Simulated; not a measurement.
# Al2Ru: a line through an energy map

One line of a two-coordinate grid on Al2Ru (I4/mmm, No. 139; 3 atoms in the cell): total spin moment of the cell, held fixed is varied, at volume per atom = 11.97 Å³.

Program: an electronic-structure code. Level of theory: DFT PBEsol, scalar-relativistic, plane waves, PAW. These are calculated values, not measurements.

1 further run of the same task is left out (set aside as unsound or not needed).

## Step 1: The system as given

Symmetry: I4/mmm, No. 139, tetragonal system. Conventional cell: a = 3.121 Å, b = 3.121 Å, c = 8.422 Å, α = 90.00°, β = 90.00°, γ = 90.00°. Al (site symmetry 4mm) is surrounded by 5 Ru at 2.58 to 2.87 Å and 5 Al at 2.68 to 2.69 Å. Around Ru (site symmetry 4/mmm) lie 10 Al at 2.58 to 2.87 Å.

Coordinates:

```cif
data_structure
_symmetry_space_group_name_H-M 'I4/mmm'
_symmetry_Int_Tables_number 139
_cell_length_a 3.1213
_cell_length_b 3.1213
_cell_length_c 8.4221
_cell_angle_alpha 90.000
_cell_angle_beta 90.000
_cell_angle_gamma 90.000
_cell_volume 82.05
loop_
_atom_site_label
_atom_site_type_symbol
_atom_site_symmetry_multiplicity
_atom_site_Wyckoff_symbol
_atom_site_fract_x
_atom_site_fract_y
_atom_site_fract_z
_atom_site_occupancy
Al1 Al 4 e 0.50000 0.50000 0.15908 1
Ru1 Ru 2 a 0.00000 0.00000 0.00000 1
```

It goes back to an entry of the Materials Project, which need not be the stable form.

This cell was relaxed beforehand with the same method: volume 13.68 Å³/atom, gap on the mesh none (metal).

## Step 2: Plan of the line

The energy is mapped over volume and a fixed ferromagnetic moment.

First coordinate, volume per atom: 5 values from 10.26 to 17.09 Å³. Second coordinate, total spin moment of the cell, held fixed: 7 values from 0.00 to 1.50 μB.

Nothing else is relaxed (shape and fractional coordinates fixed). Points are written as (first, second).

## Step 3: The run at (11.97 Å³, 0.00 μB)

The input, input.yaml:

```yaml
crystal:
  lattice:
    - [-1.4927059525, 1.4927059525, 4.027742824]
    - [1.4927059525, -1.4927059525, 4.027742824]
    - [1.4927059525, 1.4927059525, -4.027742824]
  atoms:
    - { symbol: Al, position: [0.6590805104, 0.6590805104, 0.0] }
    - { symbol: Al, position: [0.3409194896, 0.3409194896, 0.0] }
    - { symbol: Ru, position: [0.0, 0.0, 0.0] }
basis:
  ecutwfc: 420
kpoints:
  mp_grid: { grid: [20, 20, 20] }
hamiltonian:
  xc: pbesol
  pseudopotentials: { kind: paw, paw: { folder: soft_1 } }
scf:
  occupations: { method: gaussian, width: 0.15 }
  lower_state_search: "off"
output:
  forces: true
  stress: true
  eigenvalues: true
```

The run is started by

```sh
> dft run input.yaml --threads 4 --pin off --max-ram 8192MiB --backend cpu --events-out ev --progress --plain --runs-dir out
```

Output, cut to the lines that bear on the results:

```text
Warning: <dir> the record states the generating functional pbe (its physics header spells it `PBE`), which answers neither for hamiltonian.xc's functional nor for the pbesol family's — results may be inconsistent (PPs are generated against a specific XC)
[...]
Warning: RAYON_NUM_THREADS=4 ignored (pool sized by the plan → 4); use --threads N
[...]
Pseudopotentials: kind: paw
Pseudopotential: Al, paw, valence charge 3, recommended cutoff 420 eV (normal), <dir>
Pseudopotential: Ru, paw, valence charge 16, recommended cutoff 420 eV (normal), <dir>
Functional definition: PBEsol
[...]
Crystal: 3 atoms, lattice volume = 35.898 Å³
Basis set: ecut = 420 eV, 689 PW (Γ), FFT grids on a1+a3, a2+a3, a3, exchange–correlation on 40×40×64 points (8 copies of the dense FFT grid, shifted against one another)
Bands: 15, of which v1, the nominal top of the filled ones, is band 11 counted from 1 (10 counted from 0)
Symmetry: 16 space group operations
Space group: I4/mmm (ITA 139), of the structure as read, at distance tolerance 3.3e-5 Å
k-points: 641 of 8000
[...]
SCF iter   1: F=—  HF=-6868.904759 eV  |F-HF|=—  |Δ(HF+E_count)|=         —  Δρ=1.31e-1  dr2=7.73e0  ethr=3.10e-3  ⟨swp⟩=5.1  Hψ=50839  notcnv=0
[...]
SCF iter   7: F=-6867.157336 eV  HF=-6867.157336 eV  |F-HF|=2.40e-9  |Δ(HF+E_count)|=   3.28e-7  Δρ=4.80e-6  dr2=4.83e-9  ethr=4.55e-10  ⟨swp⟩=3.0  Hψ=37233  notcnv=0
[...]
SCF converged after 7 iterations
Free energy (F): -6867.157336 eV
[...]
E sigma→0 (E₀):  -6867.156102 eV
Entropy (-TS):   -0.002468 eV (-0.823 meV/atom)
Fermi energy:    16.397894 eV
[...]
--- Forces (eV/Å), atoms counted from 1 ---
  atom   1  Al    -0.00000000     0.00000000     0.53386951
  atom   2  Al     0.00000000     0.00000000    -0.53386951
  atom   3  Ru    -0.00000000    -0.00000000     0.00000000
[...]
--- Stress (GPa, compression-positive) ---
       32.062349       0.000000       0.000000
        0.000000      32.062349       0.000000
        0.000000      -0.000000      33.537997
  P = ⅓ Tr σ = 32.5542 GPa (325.542 kbar)
--- Band table (eV; the first three rows and the last of 641) ---
  k-point 0: bands = ["-56.2759", "-26.3287", "-26.3287", "-26.2864", "4.5296", "10.1256", "11.7556", "14.0643", "14.0643", "14.4332", "15.2908", "19.3464", "20.7826", "23.0443", "23.0443"]
[...]
```

Run time: 7.2 s. Hardware: 4 threads of Intel Xeon Platinum 8259CL at 2.50GHz (Skylake/Cascade Lake), shared host; peak memory 0.6 GiB.

## Step 4: The run at (11.97 Å³, 0.25 μB)

input.yaml, as its differences from that of step 3:

```diff
@@ -8,3 +8,3 @@
     - { symbol: Al, position: [0.3409194896, 0.3409194896, 0.0] }
-    - { symbol: Ru, position: [0.0, 0.0, 0.0] }
+    - { symbol: Ru, position: [0.0, 0.0, 0.0], spin: 0.25 }
 basis:
@@ -23 +23,6 @@
   eigenvalues: true
+  populations: true
+magnetization:
+  spin_polarized: true
+  initial_magnetization: 0.25
+  spin_locking: { lock_magnetization: hard }
```

The run is started by

```sh
> dft run input.yaml --threads 4 --pin off --max-ram 8192MiB --backend cpu --events-out ev --progress --plain --runs-dir out
```

Output, cut to the lines that bear on the results:

```text
Warning: <dir> the record states the generating functional pbe (its physics header spells it `PBE`), which answers neither for hamiltonian.xc's functional nor for the pbesol family's — results may be inconsistent (PPs are generated against a specific XC)
[...]
Warning: output.stress: scf.convergence.dr2_threshold = 1e-7 eV (the SCF's general default) is looser than the 3e-10 eV advised for a printed stress (1e-10 eV for each atom of the cell: 3). What an SCF threshold leaves in a stress goes as its square root, and in the free energy as the [...]
Warning: RAYON_NUM_THREADS=4 ignored (pool sized by the plan → 4); use --threads N
[...]
Pseudopotentials: kind: paw
Pseudopotential: Al, paw, valence charge 3, recommended cutoff 420 eV (normal), <dir>
Pseudopotential: Ru, paw, valence charge 16, recommended cutoff 420 eV (normal), <dir>
Functional definition: PBEsol
[...]
Crystal: 3 atoms, lattice volume = 35.898 Å³
Basis set: ecut = 420 eV, 689 PW (Γ), FFT grids on a1+a3, a2+a3, a3, exchange–correlation on 40×40×64 points (8 copies of the dense FFT grid, shifted against one another)
[...]
Spin contamination: 0.0001 ħ² per cell (⟨S²⟩ above its minimum at these occupations)
Per-site moments (μB) at R_I (Å): [(0.02792058293149443, 1.0186753648057285), (0.027920582931494457, 1.0186753648057285), (0.10153941163150965, 1.0186753648057285)]
Free energy (F): -6867.080987 eV
[...]
E sigma→0 (E₀):  -6867.075761 eV
Entropy (-TS):   -0.010452 eV (-3.484 meV/atom)
Fermi energy:    16.319605 (↑ 16.804533, ↓ 15.834678) eV
[...]
--- Forces (eV/Å), atoms counted from 1 ---
  atom   1  Al    -0.00000000     0.00000000     0.42844176
  atom   2  Al     0.00000000    -0.00000000    -0.42844176
  atom   3  Ru    -0.00000000    -0.00000000     0.00000000
[...]
--- Stress (GPa, compression-positive) ---
       32.931944       0.000000       0.000000
        0.000000      32.931944      -0.000000
        0.000000      -0.000000      32.473148
  P = ⅓ Tr σ = 32.7790 GPa (327.790 kbar)
--- Band table (eV; the first three rows and the last of 1282) ---
  k-point 0 ↑: bands = ["-56.2008", "-26.2496", "-26.2496", "-26.2449", "4.4755", "10.1157", "11.7904", "14.0778", "14.0778", "14.3984", "15.3696", "19.3314", "20.7213", "23.0504", "23.0504", "23.3120"]
[...]
--- Löwdin populations: 3 sites ---
  site symbol       q [e]    m [muB]
     0     Al      2.9169     0.0681
     1     Al      2.9169     0.0681
     2     Ru     16.0126     0.1065
  spilling = 0.006985 (of n_electrons = 22.000000)
```

It took 26 s on 4 threads of Intel Xeon Platinum 8259CL at 2.50GHz (Skylake/Cascade Lake), shared host; peak memory 0.83 GiB.

## Step 5: Grid point (11.97 Å³, 0.50 μB)

input.yaml, as its differences from that of step 4:

```diff
@@ -8,3 +8,3 @@
     - { symbol: Al, position: [0.3409194896, 0.3409194896, 0.0] }
-    - { symbol: Ru, position: [0.0, 0.0, 0.0], spin: 0.25 }
+    - { symbol: Ru, position: [0.0, 0.0, 0.0], spin: 0.5 }
 basis:
@@ -26,3 +26,3 @@
   spin_polarized: true
-  initial_magnetization: 0.25
+  initial_magnetization: 0.5
   spin_locking: { lock_magnetization: hard }
```

The run is started by

```sh
> dft run input.yaml --threads 4 --pin off --max-ram 8192MiB --backend cpu --events-out ev --progress --plain --runs-dir out
```

Output, cut to the lines that bear on the results:

```text
[...]
SCF converged after 9 iterations
Stability checked in part: among states of this total moment the steps that led to this state did not find it unstable. No probe was made; neither looks for a lower state of another moment (fixed_total_moment; see scf.lower_state_search)
Magnetization: 0.5000 μB (11.2500 up, 10.7500 down)
Absolute magnetization: 0.5000 μB (∫|ρ↑−ρ↓|, with the PAW one-centre terms)
Spin contamination: 0.0004 ħ² per cell (⟨S²⟩ above its minimum at these occupations)
Per-site moments (μB) at R_I (Å): [(0.05209290856332381, 1.0186753648057285), (0.052092908563323916, 1.0186753648057285), (0.22039516106131338, 1.0186753648057285)]
Free energy (F): -6866.929907 eV
[...]
E sigma→0 (E₀):  -6866.923801 eV
Entropy (-TS):   -0.012211 eV (-4.070 meV/atom)
Fermi energy:    16.309234 (↑ 17.024722, ↓ 15.593746) eV
[...]
--- Forces (eV/Å), atoms counted from 1 ---
  atom   1  Al    -0.00000000     0.00000000     0.33966624
  atom   2  Al     0.00000000     0.00000000    -0.33966624
  atom   3  Ru    -0.00000000    -0.00000000     0.00000000
[...]
--- Stress (GPa, compression-positive) ---
       34.263172       0.000000      -0.000000
        0.000000      34.263172      -0.000000
       -0.000000      -0.000000      31.744451
  P = ⅓ Tr σ = 33.4236 GPa (334.236 kbar)
--- Band table (eV; the first three rows and the last of 1282) ---
  k-point 0 ↑: bands = ["-56.1323", "-26.2103", "-26.1778", "-26.1778", "4.4269", "10.1066", "11.8215", "14.0858", "14.0858", "14.3665", "15.4369", "19.3171", "20.6674", "23.0528", "23.0528", "23.2405"]
[...]
--- Löwdin populations: 3 sites ---
  site symbol       q [e]    m [muB]
     0     Al      2.9054     0.1272
     1     Al      2.9054     0.1272
     2     Ru     16.0345     0.2327
  spilling = 0.007027 (of n_electrons = 22.000000)
```

It took 23 s on 4 threads of Intel Xeon Platinum 8259CL at 2.50GHz (Skylake/Cascade Lake), shared host; peak memory 0.84 GiB.

## Step 6: Point (11.97 Å³, 0.75 μB)

input.yaml, as its differences from that of step 5:

```diff
@@ -8,3 +8,3 @@
     - { symbol: Al, position: [0.3409194896, 0.3409194896, 0.0] }
-    - { symbol: Ru, position: [0.0, 0.0, 0.0], spin: 0.5 }
+    - { symbol: Ru, position: [0.0, 0.0, 0.0], spin: 0.75 }
 basis:
@@ -26,3 +26,3 @@
   spin_polarized: true
-  initial_magnetization: 0.5
+  initial_magnetization: 0.75
   spin_locking: { lock_magnetization: hard }
```

The run is started by

```sh
> dft run input.yaml --threads 4 --pin off --max-ram 8192MiB --backend cpu --events-out ev --progress --plain --runs-dir out
```

Output, cut to the lines that bear on the results:

```text
[...]
SCF converged after 9 iterations
Stability checked in part: among states of this total moment the steps that led to this state did not find it unstable. No probe was made; neither looks for a lower state of another moment (fixed_total_moment; see scf.lower_state_search)
Magnetization: 0.7500 μB (11.3750 up, 10.6250 down)
Absolute magnetization: 0.7500 μB (∫|ρ↑−ρ↓|, with the PAW one-centre terms)
Spin contamination: 0.0006 ħ² per cell (⟨S²⟩ above its minimum at these occupations)
Per-site moments (μB) at R_I (Å): [(0.06999371204255708, 1.0186753648057285), (0.06999371204255717, 1.0186753648057285), (0.36711289522011537, 1.0186753648057285)]
Free energy (F): -6866.728082 eV
[...]
E sigma→0 (E₀):  -6866.720706 eV
Entropy (-TS):   -0.014753 eV (-4.918 meV/atom)
Fermi energy:    16.320693 (↑ 17.211288, ↓ 15.430098) eV
[...]
--- Forces (eV/Å), atoms counted from 1 ---
  atom   1  Al    -0.00000000    -0.00000000     0.30743987
  atom   2  Al     0.00000000    -0.00000000    -0.30743987
  atom   3  Ru    -0.00000000    -0.00000000     0.00000000
[...]
--- Stress (GPa, compression-positive) ---
       35.885660       0.000000      -0.000000
        0.000000      35.885660      -0.000000
       -0.000000       0.000000      31.907630
  P = ⅓ Tr σ = 34.5596 GPa (345.596 kbar)
--- Band table (eV; the first three rows and the last of 1282) ---
  k-point 0 ↑: bands = ["-56.1109", "-26.2028", "-26.1614", "-26.1614", "4.3904", "10.0894", "11.8229", "14.0725", "14.0725", "14.3414", "15.4415", "19.2940", "20.6304", "23.0443", "23.0443", "23.1887"]
[...]
--- Löwdin populations: 3 sites ---
  site symbol       q [e]    m [muB]
     0     Al      2.9010     0.1712
     1     Al      2.9010     0.1712
     2     Ru     16.0426     0.3908
  spilling = 0.007063 (of n_electrons = 22.000000)
```

Run time: 25 s. Hardware: 4 threads of Intel Xeon Platinum 8259CL at 2.50GHz (Skylake/Cascade Lake), shared host; peak memory 0.83 GiB.

(Continued in part 2 of 2.)
